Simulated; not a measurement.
# MnAl6: structure and electronic properties, part 3 of 3

The task, for MnAl6: relax cell and atoms, see whether it has a gap, which orbitals make up the states near it and how charge is shared and compare with the cell as listed.

DFT PBEsol, scalar-relativistic, plane waves, PAW. The steps go on from the part before.

### Step 4. Static run: bands, density of states and charges

Contents of input.yaml:

```yaml
crystal:
  lattice:
    - [3.7437830499, -3.2058954235, 0.0]
    - [3.7437830499, 3.2058954235, 0.0]
    - [0.0, 0.0, 8.7556498004]
  atoms:
    - { symbol: Mn, position: [0.4572668119, 0.5427331881, 0.75] }
    - { symbol: Mn, position: [0.5427331881, 0.4572668119, 0.25] }
    - { symbol: Al, position: [0.6035784162, 0.0309656566, 0.75] }
    - { symbol: Al, position: [0.3964215838, 0.9690343434, 0.25] }
    - { symbol: Al, position: [0.3268893236, 0.3268893236, 0.0] }
    - { symbol: Al, position: [0.6731106764, 0.6731106764, 0.5] }
    - { symbol: Al, position: [0.6731106764, 0.6731106764, 0.0] }
    - { symbol: Al, position: [0.3268893236, 0.3268893236, 0.5] }
    - { symbol: Al, position: [0.8585223491, 0.1414776509, 0.1001839686] }
    - { symbol: Al, position: [0.1414776509, 0.8585223491, 0.6001839686] }
    - { symbol: Al, position: [0.8585223491, 0.1414776509, 0.3998160314] }
    - { symbol: Al, position: [0.1414776509, 0.8585223491, 0.8998160314] }
    - { symbol: Al, position: [0.0309656566, 0.6035784162, 0.25] }
    - { symbol: Al, position: [0.9690343434, 0.3964215838, 0.75] }
basis:
  ecutwfc: 420
kpoints:
  mp_grid: { grid: [8, 8, 4] }
  band_path:
    path:
      - [[0.0, 0.0, 0.0], [0.5, 0.5, 0.0], [0.43332317, 0.56667683, 0.0]]
      - [[-0.43332317, 0.43332317, 0.0], [0.0, 0.0, 0.0], [0.0, 0.0, 0.5], [-0.43332317, 0.43332317, 0.5]]
      - [[0.43332317, 0.56667683, 0.5], [0.5, 0.5, 0.5], [0.5, 0.5, 0.0]]
      - [[0.0, 0.0, 0.0], [0.0, 0.5, 0.0], [0.0, 0.5, 0.5], [0.0, 0.0, 0.5], [0.5, 0.5, 0.5]]
    npoints: 10
hamiltonian:
  xc: pbesol
scf:
  occupations: { method: gaussian, width: 0.1 }
  n_extra_bands: 35
output:
  forces: true
  stress: true
  eigenvalues: true
  populations: true
  dos: { projected: true, de: 0.02, nscf_kmesh: { grid: [12, 12, 6] } }
  bader: false
  write_density: true
  write_potential: true
  elf: true
  volumetric_format: npy
```

Run with:

```sh
> dft run input.yaml --threads 4 --pin off --max-ram 10240MiB --backend cpu --events-out ev --progress --plain --runs-dir out
```

Standard output:

```text
Warning: RAYON_NUM_THREADS=4 ignored (pool sized by the plan → 4); use --threads N
scf.n_extra_bands = 35 over 33 filled bands (N_el = 66.0): the run solves 68 bands
Engine: dft, x86_64-unknown-linux-gnu
Pseudopotentials: kind: paw
Pseudopotential: Mn, paw, valence charge 15, recommended cutoff 420 eV (normal), Mn.paw
Pseudopotential: Al, paw, valence charge 3, recommended cutoff 420 eV (normal), Al.paw
Functional definition: PBEsol
  exchange = pbesol_x
  correlation = pbesol_c
Crystal: 14 atoms, lattice volume = 210.174 Å³
Basis set: ecut = 420 eV, 4119 PW (Γ), exchange–correlation on 72×72×120 points (8 copies of the dense FFT grid, shifted against one another)
Bands: 68, of which v1, the nominal top of the filled ones, is band 33 counted from 1 (32 counted from 0)
Symmetry: 8 space group operations
Space group: Cmcm (ITA 63), of the structure as read, at distance tolerance 5.9e-5 Å
k-points: 63 of 256
Non-local potential: Mn, projectors of the file, l = 0: 3, l = 1: 2, l = 2: 3, l = 3: 1
Non-local potential: Al, projectors of the file, l = 0: 2, l = 1: 2, l = 2: 1
PAW form: soft (Blöchl's): semilocal exchange-correlation on the pseudo side does not see the compensation charge
PAW frozen core: Mn, regenerated for the run's functional, and the local potential with it (the file was generated under x = pbe(κ = 0.804, μ = 0.2195149727645171), c = pbe(β = 0.06672455060314922))
PAW frozen core: Al, regenerated for the run's functional, and the local potential with it (the file was generated under x = pbe(κ = 0.804, μ = 0.2195149727645171), c = pbe(β = 0.06672455060314922))
PAW one-centre angular grid: Mn, 590 points (default); XC on 64 Gauss nodes
PAW one-centre angular grid: Al, 110 points (default); XC on 64 Gauss nodes
Initial density: superposition of atomic densities (neutral atoms: chi_scale 0, normalization atom), corrected by the library's trained network
Initial wavefunctions: pseudopotential atomic-orbital guess
Functional: x = pbesol(κ = 0.804, μ = 0.12345679012345678), c = pbesol(β = 0.046)
SCF iter   1: F=—  HF=-14034.549674 eV  |F-HF|=—  |Δ(HF+E_count)|=         —  Δρ=1.77e-2  dr2=6.85e-1  ethr=1.77e-3  ⟨swp⟩=5.6  Hψ=20794  notcnv=0  defer=998
preconditioner: auto → Kerker (q_TF=auto, 2.249 Å⁻¹)  [metal: Δε(μ)=0.018 eV  Ē_g=9.065 eV  σ=0.100 eV  W_gap=0.10  n_scr=42 (ndim 8)  ℏωp=18.1 eV  f_vac=0.000  D(μ)=3.66/eV (n_scr^D=18)]
SCF iter   2: F=—  HF=-14034.515068 eV  |F-HF|=—  |Δ(HF+E_count)|=   3.46e-2  Δρ=8.27e-3  dr2=1.64e-1  ethr=1.04e-3  ⟨swp⟩=2.0  Hψ=5392  notcnv=0  defer=1475
SCF iter   3: F=—  HF=-14034.504768 eV  |F-HF|=—  |Δ(HF+E_count)|=   1.03e-2  Δρ=4.88e-4  dr2=7.60e-4  ethr=2.48e-4  ⟨swp⟩=2.0  Hψ=3062  notcnv=0  defer=1498
SCF iter   4: F=—  HF=-14034.504627 eV  |F-HF|=—  |Δ(HF+E_count)|=   1.42e-4  Δρ=1.23e-4  dr2=3.25e-5  ethr=1.15e-6  ⟨swp⟩=2.4  Hψ=3750  notcnv=0  defer=1498
SCF iter   5: F=—  HF=-14034.504635 eV  |F-HF|=—  |Δ(HF+E_count)|=   8.30e-6  Δρ=4.04e-5  dr2=1.61e-6  ethr=4.93e-8  ⟨swp⟩=2.3  Hψ=4540  notcnv=0  defer=1513
SCF iter   6: F=—  HF=-14034.504635 eV  |F-HF|=—  |Δ(HF+E_count)|=   4.81e-7  Δρ=9.20e-6  dr2=1.19e-7  ethr=1.52e-10  ⟨swp⟩=17.8  Hψ=35886  notcnv=0
SCF iter   7: F=-14034.504635 eV  HF=-14034.504635 eV  |F-HF|=6.88e-9  |Δ(HF+E_count)|=   2.58e-8  Δρ=1.96e-6  dr2=7.84e-9  ethr=1.52e-10  ⟨swp⟩=6.2  Hψ=15049  notcnv=0
SCF 1 converged in 7 iterations: F = -14034.504635 eV  dr2 = 7.84e-9
NSCF: frozen V_eff on 114 k-points
NSCF: frozen V_eff on 172 k-points
SCF converged after 7 iterations
Free energy (F): -14034.504635 eV
Harris-Foulkes:  -14034.504635 eV  (|F-HF|=6.88e-9)
Internal energy: -14034.487835 eV  (E = F + TS)
E sigma→0 (E₀):  -14034.496235 eV
Entropy (-TS):   -0.016799 eV (-1.200 meV/atom)
Fermi energy:    9.343810 eV
--- Per-component energies (eV) ---
  E_band       = -448.766580
  E_kinetic    = 909.539546
  E_local      = -6234.867997  (includes V_loc(G=0)·N_el)
  E_nonlocal   = 604.866673
  E_hartree    = 2781.796516
  E_xc         = -707.831441
  E_vxc        = -652.168106  (∫ρ·V_xc dr)
  E_paw        = -7997.654342  (= ΣΔE_a)
  E_vpaw       = -639.736248  (= ΣTr[D̂ρ^β])
  E_aug_tail   = -0.000049  (compensation charges beyond the density's cutoff)
  E_ewald      = -3390.905710
  E_core_change = 0.568969  (= ΣΔE_core)
  E_smearing   = -0.016799  (= −TS)
  E_closure    = -0.000000  (closes the sum)
  Σ components = -14034.504635   (vs F -14034.504635, Δ=0.00e0)
--- Forces (eV/Å), atoms counted from 1 ---
  atom   1  Mn     0.00000000    -0.00442938     0.00000000
  atom   2  Mn     0.00000000     0.00442938    -0.00000000
  atom   3  Al     0.00104932    -0.00159511    -0.00000000
  atom   4  Al    -0.00104932     0.00159511     0.00000000
  atom   5  Al    -0.00129721    -0.00000000     0.00000000
  atom   6  Al     0.00129721     0.00000000     0.00000000
  atom   7  Al     0.00129721     0.00000000    -0.00000000
  atom   8  Al    -0.00129721     0.00000000     0.00000000
  atom   9  Al     0.00000000    -0.00229129    -0.00427726
  atom  10  Al     0.00000000     0.00229129    -0.00427726
  atom  11  Al     0.00000000    -0.00229129     0.00427726
  atom  12  Al     0.00000000     0.00229129     0.00427726
  atom  13  Al     0.00104932     0.00159511    -0.00000000
  atom  14  Al    -0.00104932    -0.00159511     0.00000000
  max |Σ_I F_I| component: 9.54e-18 eV/Å
--- Stress (GPa, compression-positive) ---
       -0.011571       0.000000      -0.000000
        0.000000       0.029459      -0.000000
       -0.000000      -0.000000      -0.027878
  P = ⅓ Tr σ = -0.0033 GPa (-0.033 kbar)
--- Band table (eV; the first three rows and the last of 63) ---
  k-point 0: bands = ["-68.8838", "-68.8838", "-37.8273", "-37.8273", "-37.7966", "-37.7965", "-37.7929", "-37.7923", "-1.6352", "0.1543", "0.4167", "4.0544", "4.1184", "4.3938", "4.6255", "5.4365", "5.5041", "5.6581", "5.6749", "5.6872", "6.1002", "6.1570", "6.3391", "6.3575", "6.8124", "7.1671", "7.9513", "7.9761", "8.0051", "8.1741", "8.4979", "8.5171", "8.8864", "9.3183", "9.8379", "10.2200", "10.4737", "10.6177", "11.0892", "11.2047", "11.2435", "12.2168", "12.3028", "12.3681", "12.4404", "12.5675", "12.9857", "12.9956", "13.5468", "13.5779", "13.9571", "14.2487", "14.5638", "14.6045", "15.2153", "15.9240", "16.2248", "16.2733", "16.5707", "16.6468", "17.2448", "19.2373", "19.3762", "19.3940", "20.0138", "20.0943", "20.1527", "20.4358"]
  k-point 1: bands = ["-68.8838", "-68.8838", "-37.8273", "-37.8273", "-37.7966", "-37.7965", "-37.7928", "-37.7924", "-1.5138", "-0.5546", "1.3421", "3.8350", "4.1567", "4.4751", "4.5611", "4.7101", "5.0508", "5.2981", "5.3031", "5.4606", "6.6666", "6.6921", "6.7875", "7.1264", "7.1765", "7.3626", "7.8058", "7.9267", "8.0544", "8.2519", "8.4027", "8.5972", "8.9627", "9.0195", "9.8889", "10.2972", "10.4247", "10.6100", "10.9564", "11.0180", "11.0191", "11.0350", "11.3893", "12.3176", "12.5971", "12.7405", "12.9817", "13.9587", "13.9625", "14.1322", "14.3342", "14.4171", "14.4463", "14.9775", "15.0743", "15.2916", "15.6347", "16.2746", "17.6499", "17.6870", "18.2327", "18.2592", "18.5009", "18.5289", "18.8503", "18.8627", "19.0194", "20.9195"]
  k-point 2: bands = ["-68.8838", "-68.8838", "-37.8273", "-37.8273", "-37.7965", "-37.7965", "-37.7926", "-37.7926", "-1.1514", "-1.1514", "2.5735", "2.5735", "4.4350", "4.4350", "4.7263", "4.7263", "4.8809", "4.8809", "5.0537", "5.0537", "7.1678", "7.1678", "7.2372", "7.2372", "7.3823", "7.3823", "8.0549", "8.0549", "8.0802", "8.0802", "8.6009", "8.6009", "8.7483", "8.7483", "10.2500", "10.2500", "10.4415", "10.4415", "10.7513", "10.7513", "10.7994", "10.7994", "11.2842", "11.2842", "12.5310", "12.5310", "13.7233", "13.7233", "13.9792", "13.9792", "14.3272", "14.3272", "15.9745", "15.9745", "16.2658", "16.2658", "16.3441", "16.3441", "16.3518", "16.3518", "16.9627", "16.9627", "17.6074", "17.6074", "20.0558", "20.0558", "20.1609", "20.1609"]
  k-point 62: bands = ["-68.8838", "-68.8838", "-37.8275", "-37.8275", "-37.7968", "-37.7968", "-37.7926", "-37.7926", "1.3466", "1.3466", "1.4197", "1.4197", "2.3541", "2.3541", "2.4966", "2.4966", "4.8541", "4.8541", "5.0081", "5.0081", "5.6979", "5.6979", "6.1782", "6.1782", "8.0225", "8.0225", "8.3895", "8.3895", "8.8467", "8.8467", "8.9483", "8.9483", "9.3609", "9.3609", "12.4159", "12.4159", "12.4745", "12.4745", "12.7664", "12.7664", "13.0104", "13.0104", "13.1655", "13.1655", "13.1683", "13.1683", "13.4509", "13.4509", "14.4807", "14.4807", "14.9848", "14.9848", "15.3464", "15.3464", "16.0252", "16.0252", "16.2890", "16.2890", "16.3039", "16.3039", "16.6518", "16.6518", "17.0670", "17.0670", "18.1578", "18.1578", "18.3376", "18.3376"]
--- Löwdin populations: 14 sites ---
  site symbol       q [e]
     0     Mn     14.8090
     1     Mn     14.8090
     2     Al      2.9411
     3     Al      2.9411
     4     Al      3.0347
     5     Al      3.0347
     6     Al      3.0347
     7     Al      3.0347
     8     Al      2.9532
     9     Al      2.9532
    10     Al      2.9532
    11     Al      2.9532
    12     Al      2.9411
    13     Al      2.9411
  spilling = 0.010088 (of n_electrons = 66.000000)
```

Wall time 22 s (4 threads of Oxide Virtual Turin-like (Zen 5), shared host); peak memory 1.7 GiB.

Per atom:

| atom | Löwdin electrons |
| --- | --- |
| Mn1 | 14.81 |
| Mn2 | 14.81 |
| Al3 | 2.94 |
| Al4 | 2.94 |
| Al5 | 3.03 |
| Al6 | 3.03 |
| Al7 | 3.03 |
| Al8 | 3.03 |
| Al9 | 2.95 |
| Al10 | 2.95 |
| Al11 | 2.95 |
| Al12 | 2.95 |
| Al13 | 2.94 |
| Al14 | 2.94 |

The Löwdin counts miss 0.67 of the 66 electrons, which the atomic orbitals do not span, so they are no charges.

bands.tsv at the labelled points (eV, zero at the Fermi level; the bands nearest the Fermi level):

```tsv
point	band 30	band 31	band 32	band 33	band 34	band 35	band 36	band 37
Γ	-1.17	-0.85	-0.83	-0.46	-0.03	0.49	0.88	1.13
Y	-0.49	-0.46	-0.31	0.06	0.25	0.26	1.11	1.92
F0	-0.49	-0.45	-0.36	-0.25	0.26	0.81	1.10	1.99
Δ0	-0.49	-0.45	-0.36	-0.25	0.26	0.81	1.10	1.99
Γ	-1.17	-0.85	-0.83	-0.46	-0.03	0.49	0.88	1.13
Z	-1.26	-0.74	-0.74	-0.60	-0.60	0.91	0.91	1.10
B0	-0.55	-0.42	-0.42	0.10	0.10	2.50	2.50	2.93
G0	-0.55	-0.42	-0.42	0.10	0.10	2.50	2.50	2.93
T	-0.50	-0.40	-0.40	0.02	0.02	3.07	3.07	3.13
Y	-0.49	-0.46	-0.31	0.06	0.25	0.26	1.11	1.92
Γ	-1.17	-0.85	-0.83	-0.46	-0.03	0.49	0.88	1.13
S	-1.01	-0.87	-0.75	-0.22	0.19	0.50	0.50	0.80
R	-1.04	-0.59	-0.59	0.42	0.42	1.06	1.06	1.32
Z	-1.26	-0.74	-0.74	-0.60	-0.60	0.91	0.91	1.10
T	-0.50	-0.40	-0.40	0.02	0.02	3.07	3.07	3.13
```

Counts of states by energy window (eV from the Fermi level), total and by projection:

```
from  to  total  Mn 3d  Al 3s  Al 3p
  -8  -7   2.86   0.04   0.94   1.80
  -7  -6   3.38   0.09   1.06   2.13
  -6  -5   3.96   0.20   1.22   2.43
  -5  -4   4.33   0.37   1.20   2.64
  -4  -3   5.24   0.77   1.30   3.02
  -3  -2   7.31   2.01   1.14   3.97
  -2  -1   8.87   4.70   0.69   3.26
  -1   0   8.94   4.66   0.63   3.32
   0   1   4.97   1.67   0.80   2.14
   1   2   7.34   2.11   1.61   3.01
   2   3   7.18   1.17   1.72   3.52
   3   4   6.61   0.64   1.60   3.48
   4   5   6.44   0.39   1.36   3.61
   5   6   7.15   0.31   1.33   4.04
```

Below -8 eV lie 21 or so more states.

The maps below are laid out on this run's own conventional cell (a, b, c = 7.488, 6.412, 8.756 Å).

Density in a lattice plane of the grid's cell (edges 6.41 and 8.76 Å, at 0.000 of the third edge), which holds Mn and Al.

Values in e/Å³, 12 rows by 8 columns:
```
 0.23  0.14  0.10  0.16  0.28  0.27  0.20  0.07
 0.21  0.16  0.16  0.23  1.49  0.75  0.32  0.14
 0.21  0.21  0.24  0.39 18.53  6.12  0.33  0.27
 0.21  0.16  0.16  0.23  1.49  0.75  0.32  0.14
 0.23  0.14  0.10  0.16  0.28  0.27  0.20  0.07
 0.30  0.20  0.16  0.19  0.26  0.19  0.16  0.20
 0.23  0.07  0.20  0.27  0.28  0.16  0.10  0.14
 0.21  0.14  0.32  0.75  1.49  0.23  0.16  0.16
 0.21  0.27  0.33  6.12 18.53  0.39  0.24  0.21
 0.21  0.14  0.32  0.75  1.49  0.23  0.16  0.16
 0.23  0.07  0.20  0.27  0.28  0.16  0.10  0.14
 0.30  0.20  0.16  0.19  0.26  0.19  0.16  0.20
```
Columns run along the first of these edges and rows up along the second, over one cell in 8 and 12 even steps from the bottom left corner. Atoms in the plane (fractional): Mn at (0.54, 0.75), Mn at (0.46, 0.25), Al at (0.14, 0.10), Al at (0.86, 0.60), Al at (0.14, 0.40), Al at (0.86, 0.90).

ELF in the same plane.

Ten even steps from '0' (0.03) to '9' (0.89):
```
775322346666661003
553212344445770110
654334431222463002
776666423675247667
777777525997336787
776666423675247667
654334431222463002
553212344445770110
775322346666661003
885334456665443358
730016666664322357
501107754444321235
620036422213443345
776674257632466667
778763379952577777
776674257632466667
620036422213443345
501107754444321235
730016666664322357
885334456665443358
```
Columns run along the first of these edges and rows up along the second, over one cell in 18 and 20 even steps from the bottom left corner. Atoms in the plane (fractional): Mn at (0.54, 0.75), Mn at (0.46, 0.25), Al at (0.14, 0.10), Al at (0.86, 0.60), Al at (0.14, 0.40), Al at (0.86, 0.90).

Both are smooth fields of the valence electrons: close to the nuclei they are not physical.

The highest ELF values outside the cores: 0.80 beside Al, off the lines to its neighbours, 1.3 Å from Al; 0.73 on the Al–Al line, 1.1 Å from Al; 0.71 between the atoms, 1.5 Å from Al.

### Step 5. The cell as listed, for comparison

Contents of input.yaml:

```yaml
crystal:
  lattice:
    - [3.7313773884, -3.1920474463, 0.0]
    - [3.7313773884, 3.1920474463, 0.0]
    - [0.0, 0.0, 8.75733792]
  atoms:
    - { symbol: Mn, position: [0.45851624, 0.54148376, 0.75] }
    - { symbol: Mn, position: [0.54148376, 0.45851624, 0.25] }
    - { symbol: Al, position: [0.60370073, 0.0292023, 0.75] }
    - { symbol: Al, position: [0.39629927, 0.9707977, 0.25] }
    - { symbol: Al, position: [0.32678622, 0.32678622, 0.0] }
    - { symbol: Al, position: [0.67321378, 0.67321378, 0.5] }
    - { symbol: Al, position: [0.67321378, 0.67321378, 0.0] }
    - { symbol: Al, position: [0.32678622, 0.32678622, 0.5] }
    - { symbol: Al, position: [0.85817222, 0.14182778, 0.10044013] }
    - { symbol: Al, position: [0.14182778, 0.85817222, 0.60044013] }
    - { symbol: Al, position: [0.85817222, 0.14182778, 0.39955987] }
    - { symbol: Al, position: [0.14182778, 0.85817222, 0.89955987] }
    - { symbol: Al, position: [0.0292023, 0.60370073, 0.25] }
    - { symbol: Al, position: [0.9707977, 0.39629927, 0.75] }
basis:
  ecutwfc: 420
kpoints:
  mp_grid: { grid: [8, 8, 4] }
hamiltonian:
  xc: pbesol
scf:
  occupations: { method: gaussian, width: 0.1 }
output:
  forces: true
  stress: true
  eigenvalues: true
  populations: true
```

Run with:

```sh
> dft run input.yaml --threads 4 --pin off --max-ram 10240MiB --backend cpu --events-out ev --progress --plain --runs-dir out
```

Standard output (excerpt; [...] marks lines left out):

```text
Warning: RAYON_NUM_THREADS=4 ignored (pool sized by the plan → 4); use --threads N
[...]
[... 4 set-up lines as earlier in the session ...]
[...]
Crystal: 14 atoms, lattice volume = 208.613 Å³
[...]
  P = ⅓ Tr σ = 0.8229 GPa (8.229 kbar)
--- Band table (eV; the first three rows and the last of 63) ---
[...]
--- Löwdin populations: 14 sites ---
  site symbol       q [e]
     0     Mn     14.8144
     1     Mn     14.8144
     2     Al      2.9398
     3     Al      2.9398
     4     Al      3.0348
     5     Al      3.0348
     6     Al      3.0348
     7     Al      3.0348
     8     Al      2.9511
     9     Al      2.9511
    10     Al      2.9511
    11     Al      2.9511
    12     Al      2.9398
    13     Al      2.9398
  spilling = 0.010125 (of n_electrons = 66.000000)
```

It took 7 s on 4 threads of Oxide Virtual Turin-like (Zen 5), shared host; peak memory 0.92 GiB.

By site:

| atom | Löwdin electrons |
| --- | --- |
| Mn1 | 14.81 |
| Mn2 | 14.81 |
| Al3 | 2.94 |
| Al4 | 2.94 |
| Al5 | 3.03 |
| Al6 | 3.03 |
| Al7 | 3.03 |
| Al8 | 3.03 |
| Al9 | 2.95 |
| Al10 | 2.95 |
| Al11 | 2.95 |
| Al12 | 2.95 |
| Al13 | 2.94 |
| Al14 | 2.94 |

The Löwdin counts miss 0.67 of the 66 electrons, which the atomic orbitals do not span, so they are no charges.

### Step 6. The listed cell with its atoms relaxed

input.yaml, as its differences from that of step 5:

```diff
@@ -32,2 +32,5 @@
   eigenvalues: true
-  populations: true
+relax:
+  adjacent_minimum: "off"
+  f_tol: 0.01
+  max_steps: 40
```

Run with:

```sh
> dft run input.yaml --threads 4 --pin off --max-ram 10240MiB --backend cpu --events-out ev --progress --plain --runs-dir out
```

Standard output (excerpt; [...] marks lines left out):

```text
Warning: output.stress: scf.convergence.dr2_threshold = 1e-7 eV (the SCF's general default) is looser than the 1.4e-9 eV advised for a printed stress (1e-10 eV for each atom of the cell: 14). What an SCF threshold leaves in a stress goes as its square root, and in the free energy as the [...]
Warning: RAYON_NUM_THREADS=4 ignored (pool sized by the plan → 4); use --threads N
[...]
[... 3 set-up lines as earlier in the session ...]
[...]
    - { symbol: Al, position: [0.6732806310716836, 0.6732806310716836, 8.843213888495334e-22] }
    - { symbol: Al, position: [0.32671936892831643, 0.32671936892831643, 0.5] }
    - { symbol: Al, position: [0.8587362966074211, 0.1412637033925791, 0.10037625302362992] }
    - { symbol: Al, position: [0.1412637033925791, 0.8587362966074211, 0.60037625302363] }
    - { symbol: Al, position: [0.8587362966074211, 0.1412637033925791, 0.3996237469763701] }
    - { symbol: Al, position: [0.1412637033925791, 0.8587362966074211, 0.8996237469763702] }
    - { symbol: Al, position: [0.03035313295105785, 0.6040313633018961, 0.25] }
    - { symbol: Al, position: [0.9696468670489422, 0.39596863669810395, 0.7500000000000001] }
```

Run time: 15 s. Hardware: 4 threads of Oxide Virtual Turin-like (Zen 5), shared host; peak memory 0.94 GiB.

The steps of the relaxation:

```csv
step,E - E(step 1) (eV/cell),largest force component (eV/Å)
1,0.0000,0.0529
2,-0.0010,0.0070
3,-0.0010,0.0070
```

Step 1 is the start.

### Step 7. Summary of results

What follows sums up all 3 parts. Changes of volume or cell count from the first structure of part 1.

```
                                                               quantity                                                                      value
                                            relaxed cell (conventional)  a = 7.488 Å, b = 6.412 Å, c = 8.756 Å, α = 90.00°, β = 90.00°, γ = 90.00°
                                                   space group (0.01 Å)                                                              Cmcm (No. 63)
                                                                 volume                                                              15.01 Å³/atom
formation energy (elements from runs with the same settings, not shown)                                                              -0.16 eV/atom
                                                                    gap                                                               none (metal)
                                              states at the Fermi level                                                       4.19 per eV per cell
                                                            listed cell             0.4 meV/atom above the relaxed cell, 0.8 GPa, gap none (metal)
                                             listed cell, atoms relaxed             0.4 meV/atom above the relaxed cell, 0.8 GPa, gap none (metal)
```

In words: The cell grew by 0.7 % in volume on relaxing. There is no gap at this level. Of the projected weight within 0.25 eV of the Fermi level, the largest part is Al 3p (46 %) and Mn 3d (41 %). The listed cell costs 0.4 meV/atom and carries a pressure of 0.8 GPa at this level. A spin-polarised run here lost its starting moments, which speaks against magnetism, though one start doesn't rule it out.
